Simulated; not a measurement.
# MoClO (doublet): PBE, r2SCAN, PBE0, B3LYP, wB97M-V, B2PLYP, RPA-PBE over vertical spin and charge gaps, def2-SVP, part 2 of 3


## (14) B3LYP, charge 0, doublet

Contents of in.yaml:

```yaml
crystal:
  periodic: [false, false, false]
  atoms:
    - {symbol: Mo, position_ang: [0.000000, 0.000000, -0.223933]}
    - {symbol: O, position_ang: [0.000000, 0.000000, -1.890133]}
    - {symbol: Cl, position_ang: [0.000000, 0.000000, 2.114067]}
basis:
  gaussian: {orbitals: def2-SVP}
magnetization: {spin_polarized: true, initial_magnetization: 1}
hamiltonian: {xc: {name: B3LYP}}
```

On the command line:

```console
> dft run in.yaml --threads 1 --pin off --events-out ev --progress --plain --max-ram 4096MiB --backend cpu
```

The program printed, shortened:

```text
Functional definition: B3LYP
  name "B3LYP"
  cite "Stephens, Devlin, Chabalowski & Frisch, J. Phys. Chem. 98, 11623 (1994) doi:10.1021/j100096a001"
  cite "Becke, Phys. Rev. A 38, 3098 (1988) doi:10.1103/PhysRevA.38.3098"
  cite "Lee, Yang & Parr, Phys. Rev. B 37, 785 (1988) doi:10.1103/PhysRevB.37.785"
  cite "Vosko, Wilk & Nusair, Can. J. Phys. 58, 1200 (1980) doi:10.1139/p80-159"
[...]
615 factors; integrals over basis functions are off by at most 1.1e-3 eV
[...]
mean field -16421.06349720 eV, -603.4629529254 hartree, gradient 1.9e-5 eV, S^2 1.522955; 4 other end points of the search recorded, 0 dependent functions left out
reference -16421.06372714 eV, -603.4629613755 hartree; 20, 19 occupied and 43, 44 virtual orbitals, 615 factors
Total energy: -16421.06372714 eV, -603.4629613755 hartree
```

It took 3.9 s on 1 thread of AMD EPYC 7R13, shared host.

From the report: ⟨S²⟩ of the determinant 1.523 (pure doublet: 0.75). The determinant is far from a pure spin state, so its energy mixes those of several spin states (harmless only where they are near-degenerate, as at dissociation).

## (15) B3LYP, charge 0, quartet

in.yaml, as its differences from that of step 14:

```diff
@@ -8,3 +8,3 @@
   gaussian: {orbitals: def2-SVP}
-magnetization: {spin_polarized: true, initial_magnetization: 1}
+magnetization: {spin_polarized: true, initial_magnetization: 3}
 hamiltonian: {xc: {name: B3LYP}}
```

Same command.

The program printed, shortened:

```text
Functional definition: B3LYP
  name "B3LYP"
  cite "Stephens, Devlin, Chabalowski & Frisch, J. Phys. Chem. 98, 11623 (1994) doi:10.1021/j100096a001"
  cite "Becke, Phys. Rev. A 38, 3098 (1988) doi:10.1103/PhysRevA.38.3098"
  cite "Lee, Yang & Parr, Phys. Rev. B 37, 785 (1988) doi:10.1103/PhysRevB.37.785"
  cite "Vosko, Wilk & Nusair, Can. J. Phys. 58, 1200 (1980) doi:10.1139/p80-159"
[...]
615 factors; integrals over basis functions are off by at most 1.1e-3 eV
[...]
mean field -16421.49325094 eV, -603.4787460840 hartree, gradient 1.5e-5 eV, S^2 3.777190; 2 other end points of the search recorded, 0 dependent functions left out
reference -16421.49348189 eV, -603.4787545715 hartree; 21, 18 occupied and 42, 45 virtual orbitals, 615 factors
Total energy: -16421.49348189 eV, -603.4787545715 hartree
```

Run time: 2.6 s. Hardware: 1 thread of AMD EPYC 7R13, shared host.

From the report: ⟨S²⟩ of the determinant 3.777 (pure quartet: 3.75).

From charge 0, doublet: -9.9 kcal/mol.

## (16) B3LYP, charge 1, singlet

in.yaml, as its differences from that of step 15:

```diff
@@ -8,3 +8,4 @@
   gaussian: {orbitals: def2-SVP}
-magnetization: {spin_polarized: true, initial_magnetization: 3}
+total_charge: 1
+magnetization: {spin_polarized: true, initial_magnetization: 0}
 hamiltonian: {xc: {name: B3LYP}}
```

Launched as before.

The program printed, shortened:

```text
Functional definition: B3LYP
  name "B3LYP"
  cite "Stephens, Devlin, Chabalowski & Frisch, J. Phys. Chem. 98, 11623 (1994) doi:10.1021/j100096a001"
  cite "Becke, Phys. Rev. A 38, 3098 (1988) doi:10.1103/PhysRevA.38.3098"
  cite "Lee, Yang & Parr, Phys. Rev. B 37, 785 (1988) doi:10.1103/PhysRevB.37.785"
  cite "Vosko, Wilk & Nusair, Can. J. Phys. 58, 1200 (1980) doi:10.1139/p80-159"
[...]
615 factors; integrals over basis functions are off by at most 1.1e-3 eV
[...]
mean field -16412.39475368 eV, -603.1443824769 hartree, gradient 5.8e-5 eV, S^2 1.001033; 4 other end points of the search recorded, 0 dependent functions left out
reference -16412.39498564 eV, -603.1443910012 hartree; 19, 19 occupied and 44, 44 virtual orbitals, 615 factors
Total energy: -16412.39498564 eV, -603.1443910012 hartree
```

Wall time 4.8 s (1 thread of AMD EPYC 7R13, shared host).

From the report: ⟨S²⟩ of the determinant 1.001 (pure singlet: 0.00). The determinant is far from a pure spin state, so its energy mixes those of several spin states (harmless only where they are near-degenerate, as at dissociation).

From charge 0, doublet: +199.9 kcal/mol.

## (17) B3LYP, charge 1, triplet

in.yaml, as its differences from that of step 16:

```diff
@@ -9,3 +9,3 @@
 total_charge: 1
-magnetization: {spin_polarized: true, initial_magnetization: 0}
+magnetization: {spin_polarized: true, initial_magnetization: 2}
 hamiltonian: {xc: {name: B3LYP}}
```

Same command.

The program printed, shortened:

```text
Functional definition: B3LYP
  name "B3LYP"
  cite "Stephens, Devlin, Chabalowski & Frisch, J. Phys. Chem. 98, 11623 (1994) doi:10.1021/j100096a001"
  cite "Becke, Phys. Rev. A 38, 3098 (1988) doi:10.1103/PhysRevA.38.3098"
  cite "Lee, Yang & Parr, Phys. Rev. B 37, 785 (1988) doi:10.1103/PhysRevB.37.785"
  cite "Vosko, Wilk & Nusair, Can. J. Phys. 58, 1200 (1980) doi:10.1139/p80-159"
[...]
615 factors; integrals over basis functions are off by at most 1.1e-3 eV
[...]
mean field -16412.69050830 eV, -603.1552512590 hartree, gradient 1.2e-5 eV, S^2 2.043718; 0 other end points of the search recorded, 0 dependent functions left out
reference -16412.69074025 eV, -603.1552597828 hartree; 20, 18 occupied and 43, 45 virtual orbitals, 615 factors
Total energy: -16412.69074025 eV, -603.1552597828 hartree
```

It took 2.3 s on 1 thread of AMD EPYC 7R13, shared host.

From the report: ⟨S²⟩ of the determinant 2.044 (pure triplet: 2.00).

From charge 0, doublet: +193.1 kcal/mol.

## (18) wB97M-V, charge 0, doublet

in.yaml, as its differences from that of step 17:

```diff
@@ -8,4 +8,4 @@
   gaussian: {orbitals: def2-SVP}
-total_charge: 1
-magnetization: {spin_polarized: true, initial_magnetization: 2}
-hamiltonian: {xc: {name: B3LYP}}
+magnetization: {spin_polarized: true, initial_magnetization: 1}
+hamiltonian: {xc: {name: wB97M-V}}
+output: {orbitals: {seedname: orbitals}}
```

Launched as before.

The program printed, shortened:

```text
Functional definition: wB97M-V
  name "wB97M-V"
  cite "Mardirossian & Head-Gordon, J. Chem. Phys. 144, 214110 (2016) doi:10.1063/1.4952647"
  cite "Becke, J. Chem. Phys. 107, 8554 (1997) doi:10.1063/1.475007"
  cite "Vydrov & Van Voorhis, J. Chem. Phys. 133, 244103 (2010) doi:10.1063/1.3521275"
  # Of w^i u^j: cxij and so on, Table III.
[...]
  gx(w, u) = 1 - cx + cx01*u + cx10*w
[...]
615 factors; integrals over basis functions are off by at most 1.1e-3 eV
134 factors; integrals over basis functions are off by at most 5.0e-5 eV
[...]
mean field -16416.33637296 eV, -603.2892343139 hartree, gradient 2.0e-5 eV, S^2 1.309387; 10 other end points of the search recorded, 0 dependent functions left out
reference -16416.33642923 eV, -603.2892363817 hartree; 20, 19 occupied and 43, 44 virtual orbitals, 615 factors
Total energy: -16416.33642923 eV, -603.2892363817 hartree
```

Run time: 38 s. Hardware: 1 thread of AMD EPYC 7R13, shared host; peak memory 0.34 GiB.

From the report: ⟨S²⟩ of the determinant 1.309 (pure doublet: 0.75). The determinant is far from a pure spin state, so its energy mixes those of several spin states (harmless only where they are near-degenerate, as at dissociation).

## (19) wB97M-V, charge 0, quartet

in.yaml, as its differences from that of step 18:

```diff
@@ -8,4 +8,4 @@
   gaussian: {orbitals: def2-SVP}
-magnetization: {spin_polarized: true, initial_magnetization: 1}
+magnetization: {spin_polarized: true, initial_magnetization: 3}
 hamiltonian: {xc: {name: wB97M-V}}
-output: {orbitals: {seedname: orbitals}}
+output: {forces: true, orbitals: {seedname: orbitals}}
```

The command is unchanged.

The program printed:

```text
Functional definition: wB97M-V
  name "wB97M-V"
  cite "Mardirossian & Head-Gordon, J. Chem. Phys. 144, 214110 (2016) doi:10.1063/1.4952647"
  cite "Becke, J. Chem. Phys. 107, 8554 (1997) doi:10.1063/1.475007"
  cite "Vydrov & Van Voorhis, J. Chem. Phys. 133, 244103 (2010) doi:10.1063/1.3521275"
  # Of w^i u^j: cxij and so on, Table III.
  parameter omega = 0.3/bohr
  parameter cx = 0.15
  parameter cx01 = 1.007
  parameter cx10 = 0.259
  parameter css00 = 0.443
  parameter css04 = -1.437
  parameter css10 = -4.535
  parameter css20 = -3.390
  parameter css43 = 4.278
  parameter cos00 = 1.000
  parameter cos10 = 1.358
  parameter cos20 = 2.924
  parameter cos21 = -8.812
  parameter cos60 = -1.390
  parameter cos61 = 9.142
  parameter b = 6.0
  parameter c = 0.01
  gx(w, u) = 1 - cx + cx01*u + cx10*w
  gss(w, u) = css00 + css04*u^4 + css10*w + css20*w^2 + css43*w^4*u^3
  gos(w, u) = cos00 + cos10*w + (cos20 + cos21*u)*w^2 + (cos60 + cos61*u)*w^6
  exchange = spin_sum(e_x_unif_sr(omega)*gx(b97_w, b97_u_x)) + cx*exact_x_sr(omega) + exact_x_lr(omega)
  correlation = spin_sum(e_c_pw_mod_same_spin*gss(b97_w, b97_u_same))
      + integral(e_c_pw_mod_opposite_spin*gos(b97_w_opposite, b97_u_opposite)) + vv10(b, c)
615 factors; integrals over basis functions are off by at most 1.1e-3 eV
134 factors; integrals over basis functions are off by at most 5.0e-5 eV
mean field evaluation 1: about -16410.6308 eV, gradient 3.8e1 eV
mean field evaluation 2: about -16373.9037 eV, gradient 1.1e2 eV
mean field evaluation 4: about -16416.6171 eV, gradient 2.1e0 eV
mean field evaluation 8: about -16416.7307 eV, gradient 2.8e-1 eV
mean field evaluation 16: about -16416.7349 eV, gradient 2.4e-3 eV
mean field -16416.73492547 eV, -603.3038808485 hartree, gradient 5.8e-5 eV, S^2 3.783028; 1 other end points of the search recorded, 0 dependent functions left out
the calculation of the forces begins
reference -16416.73498226 eV, -603.3038829355 hartree; 21, 18 occupied and 42, 45 virtual orbitals, 615 factors
Total energy: -16416.73498226 eV, -603.3038829355 hartree
Atom 0 at     0.000000     0.000000    -0.223933 Å, force     0.000000     0.000000     0.644536 eV/Å
Atom 1 at     0.000000     0.000000    -1.890133 Å, force    -0.000000    -0.000000    -0.659809 eV/Å
Atom 2 at     0.000000     0.000000     2.114067 Å, force    -0.000000    -0.000000     0.015273 eV/Å
Dipole moment:     0.000000     0.000000    -0.035375 e Å
```

Run time: 12 s. Hardware: 1 thread of AMD EPYC 7R13, shared host; peak memory 0.34 GiB.

From the report: ⟨S²⟩ of the determinant 3.783 (pure quartet: 3.75).

From charge 0, doublet: -9.2 kcal/mol.

## (20) wB97M-V, charge 1, singlet

in.yaml, as its differences from that of step 19:

```diff
@@ -8,4 +8,5 @@
   gaussian: {orbitals: def2-SVP}
-magnetization: {spin_polarized: true, initial_magnetization: 3}
+total_charge: 1
+magnetization: {spin_polarized: true, initial_magnetization: 0}
 hamiltonian: {xc: {name: wB97M-V}}
-output: {forces: true, orbitals: {seedname: orbitals}}
+output: {orbitals: {seedname: orbitals}}
```

Same command.

The program printed, shortened:

```text
Functional definition: wB97M-V
  name "wB97M-V"
  cite "Mardirossian & Head-Gordon, J. Chem. Phys. 144, 214110 (2016) doi:10.1063/1.4952647"
  cite "Becke, J. Chem. Phys. 107, 8554 (1997) doi:10.1063/1.475007"
  cite "Vydrov & Van Voorhis, J. Chem. Phys. 133, 244103 (2010) doi:10.1063/1.3521275"
  # Of w^i u^j: cxij and so on, Table III.
[...]
  gx(w, u) = 1 - cx + cx01*u + cx10*w
[...]
615 factors; integrals over basis functions are off by at most 1.1e-3 eV
134 factors; integrals over basis functions are off by at most 5.0e-5 eV
[...]
mean field -16407.56046284 eV, -602.9667255653 hartree, gradient 2.0e-5 eV, S^2 1.000831; 4 other end points of the search recorded, 0 dependent functions left out
reference -16407.56052410 eV, -602.9667278166 hartree; 19, 19 occupied and 44, 44 virtual orbitals, 615 factors
Total energy: -16407.56052410 eV, -602.9667278166 hartree
```

Run time: 25 s. Hardware: 1 thread of AMD EPYC 7R13, shared host; peak memory 0.35 GiB.

From the report: ⟨S²⟩ of the determinant 1.001 (pure singlet: 0.00). The determinant is far from a pure spin state, so its energy mixes those of several spin states (harmless only where they are near-degenerate, as at dissociation).

From charge 0, doublet: +202.4 kcal/mol.

## (21) wB97M-V, charge 1, triplet

in.yaml, as its differences from that of step 20:

```diff
@@ -9,3 +9,3 @@
 total_charge: 1
-magnetization: {spin_polarized: true, initial_magnetization: 0}
+magnetization: {spin_polarized: true, initial_magnetization: 2}
 hamiltonian: {xc: {name: wB97M-V}}
```

The command is unchanged.

The program printed, shortened:

```text
Functional definition: wB97M-V
  name "wB97M-V"
  cite "Mardirossian & Head-Gordon, J. Chem. Phys. 144, 214110 (2016) doi:10.1063/1.4952647"
  cite "Becke, J. Chem. Phys. 107, 8554 (1997) doi:10.1063/1.475007"
  cite "Vydrov & Van Voorhis, J. Chem. Phys. 133, 244103 (2010) doi:10.1063/1.3521275"
  # Of w^i u^j: cxij and so on, Table III.
[...]
  gx(w, u) = 1 - cx + cx01*u + cx10*w
[...]
615 factors; integrals over basis functions are off by at most 1.1e-3 eV
134 factors; integrals over basis functions are off by at most 5.0e-5 eV
[...]
mean field -16407.99005017 eV, -602.9825126086 hartree, gradient 1.9e-5 eV, S^2 2.040784; 2 other end points of the search recorded, 0 dependent functions left out
reference -16407.99011131 eV, -602.9825148555 hartree; 20, 18 occupied and 43, 45 virtual orbitals, 615 factors
Total energy: -16407.99011131 eV, -602.9825148555 hartree
```

It took 20 s on 1 thread of AMD EPYC 7R13, shared host; peak memory 0.34 GiB.

From the report: ⟨S²⟩ of the determinant 2.041 (pure triplet: 2.00).

From charge 0, doublet: +192.5 kcal/mol.

## (22) B2PLYP, charge 0, doublet

Contents of in.yaml:

```yaml
crystal:
  periodic: [false, false, false]
  atoms:
    - {symbol: Mo, position_ang: [0.000000, 0.000000, -0.223933]}
    - {symbol: O, position_ang: [0.000000, 0.000000, -1.890133]}
    - {symbol: Cl, position_ang: [0.000000, 0.000000, 2.114067]}
basis:
  gaussian: {orbitals: def2-SVP}
magnetization: {spin_polarized: true, initial_magnetization: 1}
hamiltonian: {xc: {name: B2PLYP}}
correlation: {electrons: outside_noble_gas}
```

The command is unchanged.

The program printed, shortened:

```text
Functional definition: B2PLYP
  name "B2PLYP"
  cite "Grimme, J. Chem. Phys. 124, 034108 (2006) doi:10.1063/1.2148954"
  cite "Becke, Phys. Rev. A 38, 3098 (1988) doi:10.1103/PhysRevA.38.3098"
  cite "Lee, Yang & Parr, Phys. Rev. B 37, 785 (1988) doi:10.1103/PhysRevB.37.785"
[...]
615 factors; integrals over basis functions are off by at most 1.1e-3 eV
[...]
mean field -16404.80699727 eV, -602.8655375721 hartree, gradient 2.3e-6 eV, S^2 1.497260; 11 other end points of the search recorded, 0 dependent functions left out
10 core orbitals not correlated: weight in the atoms' cores, before any rotation towards them, 0.982 or more for the frozen orbitals, at most 0.013 for the correlated occupied ones
reference -16404.80714109 eV, -602.8655428573 hartree; 10, 9 occupied and 43, 44 virtual orbitals, 615 factors
second order -17.15106555 eV of doubles, -0.00000000 eV of singles
Total energy: -16409.43792879 eV, -603.0357211664 hartree
```

It took 16 s on 1 thread of AMD EPYC 7R13, shared host.

From the report: ⟨S²⟩ of the determinant 1.497 (pure doublet: 0.75). The determinant is far from a pure spin state, so its energy mixes those of several spin states (harmless only where they are near-degenerate, as at dissociation).

## (23) B2PLYP, charge 0, quartet

in.yaml, as its differences from that of step 22:

```diff
@@ -8,3 +8,3 @@
   gaussian: {orbitals: def2-SVP}
-magnetization: {spin_polarized: true, initial_magnetization: 1}
+magnetization: {spin_polarized: true, initial_magnetization: 3}
 hamiltonian: {xc: {name: B2PLYP}}
```

The command is unchanged.

The program printed, shortened:

```text
Functional definition: B2PLYP
  name "B2PLYP"
  cite "Grimme, J. Chem. Phys. 124, 034108 (2006) doi:10.1063/1.2148954"
  cite "Becke, Phys. Rev. A 38, 3098 (1988) doi:10.1103/PhysRevA.38.3098"
  cite "Lee, Yang & Parr, Phys. Rev. B 37, 785 (1988) doi:10.1103/PhysRevB.37.785"
[...]
615 factors; integrals over basis functions are off by at most 1.1e-3 eV
[...]
mean field -16405.38410890 eV, -602.8867460335 hartree, gradient 1.3e-6 eV, S^2 3.821508; 2 other end points of the search recorded, 0 dependent functions left out
10 core orbitals not correlated: weight in the atoms' cores, before any rotation towards them, 0.981 or more for the frozen orbitals, at most 0.015 for the correlated occupied ones
reference -16405.38425342 eV, -602.8867513442 hartree; 11, 8 occupied and 42, 45 virtual orbitals, 615 factors
second order -16.66161919 eV of doubles, -0.00000000 eV of singles
Total energy: -16409.88289060 eV, -603.0520732113 hartree
```

It took 4.2 s on 1 thread of AMD EPYC 7R13, shared host.

From the report: ⟨S²⟩ of the determinant 3.822 (pure quartet: 3.75).

From charge 0, doublet: -10.3 kcal/mol.

## (24) B2PLYP, charge 1, singlet

in.yaml, as its differences from that of step 23:

```diff
@@ -8,3 +8,4 @@
   gaussian: {orbitals: def2-SVP}
-magnetization: {spin_polarized: true, initial_magnetization: 3}
+total_charge: 1
+magnetization: {spin_polarized: true, initial_magnetization: 0}
 hamiltonian: {xc: {name: B2PLYP}}
```

Same command.

The program printed, shortened:

```text
Functional definition: B2PLYP
  name "B2PLYP"
  cite "Grimme, J. Chem. Phys. 124, 034108 (2006) doi:10.1063/1.2148954"
  cite "Becke, Phys. Rev. A 38, 3098 (1988) doi:10.1103/PhysRevA.38.3098"
  cite "Lee, Yang & Parr, Phys. Rev. B 37, 785 (1988) doi:10.1103/PhysRevB.37.785"
[...]
615 factors; integrals over basis functions are off by at most 1.1e-3 eV
[...]
mean field -16396.24129891 eV, -602.5507539633 hartree, gradient 2.3e-6 eV, S^2 1.002304; 5 other end points of the search recorded, 0 dependent functions left out
10 core orbitals not correlated: weight in the atoms' cores, before any rotation towards them, 0.984 or more for the frozen orbitals, at most 0.012 for the correlated occupied ones
reference -16396.24144385 eV, -602.5507592900 hartree; 9, 9 occupied and 44, 44 virtual orbitals, 615 factors
second order -18.33283198 eV of doubles, -0.00000000 eV of singles
Total energy: -16401.19130849 eV, -602.7326634602 hartree
```

It took 9 s on 1 thread of AMD EPYC 7R13, shared host.

From the report: ⟨S²⟩ of the determinant 1.002 (pure singlet: 0.00). The determinant is far from a pure spin state, so its energy mixes those of several spin states (harmless only where they are near-degenerate, as at dissociation).

From charge 0, doublet: +190.2 kcal/mol.

## (25) B2PLYP, charge 1, triplet

in.yaml, as its differences from that of step 24:

```diff
@@ -9,3 +9,3 @@
 total_charge: 1
-magnetization: {spin_polarized: true, initial_magnetization: 0}
+magnetization: {spin_polarized: true, initial_magnetization: 2}
 hamiltonian: {xc: {name: B2PLYP}}
```

The command is unchanged.

The program printed, shortened:

```text
Functional definition: B2PLYP
  name "B2PLYP"
  cite "Grimme, J. Chem. Phys. 124, 034108 (2006) doi:10.1063/1.2148954"
  cite "Becke, Phys. Rev. A 38, 3098 (1988) doi:10.1103/PhysRevA.38.3098"
  cite "Lee, Yang & Parr, Phys. Rev. B 37, 785 (1988) doi:10.1103/PhysRevB.37.785"
[...]
615 factors; integrals over basis functions are off by at most 1.1e-3 eV
[...]
mean field -16396.59950772 eV, -602.5639178942 hartree, gradient 6.4e-6 eV, S^2 2.112347; 0 other end points of the search recorded, 0 dependent functions left out
10 core orbitals not correlated: weight in the atoms' cores, before any rotation towards them, 0.981 or more for the frozen orbitals, at most 0.015 for the correlated occupied ones
reference -16396.59965257 eV, -602.5639232175 hartree; 10, 8 occupied and 43, 45 virtual orbitals, 615 factors
second order -17.86844489 eV of doubles, -0.00000000 eV of singles
Total energy: -16401.42413269 eV, -602.7412195918 hartree
```

It took 3.6 s on 1 thread of AMD EPYC 7R13, shared host.

From the report: ⟨S²⟩ of the determinant 2.112 (pure triplet: 2.00).

From charge 0, doublet: +184.8 kcal/mol.

## (26) RPA-PBE, charge 0, doublet

Contents of in.yaml:

```yaml
crystal:
  periodic: [false, false, false]
  atoms:
    - {symbol: Mo, position_ang: [0.000000, 0.000000, -0.223933]}
    - {symbol: O, position_ang: [0.000000, 0.000000, -1.890133]}
    - {symbol: Cl, position_ang: [0.000000, 0.000000, 2.114067]}
basis:
  gaussian: {orbitals: def2-SVP}
magnetization: {spin_polarized: true, initial_magnetization: 1}
hamiltonian: {xc: {name: PBE}}
correlation: {method: rpa, electrons: outside_noble_gas}
```

Launched as before.

The program printed, shortened:

```text
Functional definition: PBE
  name "PBE"
  cite "Perdew, Burke & Ernzerhof, Phys. Rev. Lett. 77, 3865 (1996) doi:10.1103/PhysRevLett.77.3865"
  parent pbe
[...]
615 factors; integrals over basis functions are off by at most 1.1e-3 eV
[...]
mean field -16413.83651810 eV, -603.1973663422 hartree, gradient 5.2e-6 eV, S^2 1.603983; 10 other end points of the search recorded, 0 dependent functions left out
10 core orbitals not correlated: weight in the atoms' cores, before any rotation towards them, 0.987 or more for the frozen orbitals, at most 0.009 for the correlated occupied ones
reference -16371.56405435 eV, -601.6438819527 hartree; 10, 9 occupied and 43, 44 virtual orbitals, 615 factors
Total energy: -16391.26721784 eV, -602.3679598555 hartree
```

Wall time 12 s (1 thread of AMD EPYC 7R13, shared host).

From the report: ⟨S²⟩ of the determinant 1.604 (pure doublet: 0.75). The determinant is far from a pure spin state, so its energy mixes those of several spin states (harmless only where they are near-degenerate, as at dissociation).

## (27) RPA-PBE, charge 0, quartet

in.yaml, as its differences from that of step 26:

```diff
@@ -8,3 +8,3 @@
   gaussian: {orbitals: def2-SVP}
-magnetization: {spin_polarized: true, initial_magnetization: 1}
+magnetization: {spin_polarized: true, initial_magnetization: 3}
 hamiltonian: {xc: {name: PBE}}
```

The command is unchanged.

The program printed, shortened:

```text
Functional definition: PBE
  name "PBE"
  cite "Perdew, Burke & Ernzerhof, Phys. Rev. Lett. 77, 3865 (1996) doi:10.1103/PhysRevLett.77.3865"
  parent pbe
[...]
615 factors; integrals over basis functions are off by at most 1.1e-3 eV
[...]
mean field -16414.34955975 eV, -603.2162202749 hartree, gradient 4.9e-6 eV, S^2 3.778446; 0 other end points of the search recorded, 0 dependent functions left out
10 core orbitals not correlated: weight in the atoms' cores, before any rotation towards them, 0.987 or more for the frozen orbitals, at most 0.009 for the correlated occupied ones
reference -16372.54545319 eV, -601.6799476947 hartree; 11, 8 occupied and 42, 45 virtual orbitals, 615 factors
Total energy: -16391.84480523 eV, -602.3891858007 hartree
```

Wall time 2.5 s (1 thread of AMD EPYC 7R13, shared host).

From the report: ⟨S²⟩ of the determinant 3.778 (pure quartet: 3.75).

From charge 0, doublet: -13.3 kcal/mol.

[end of part 2 of 3]
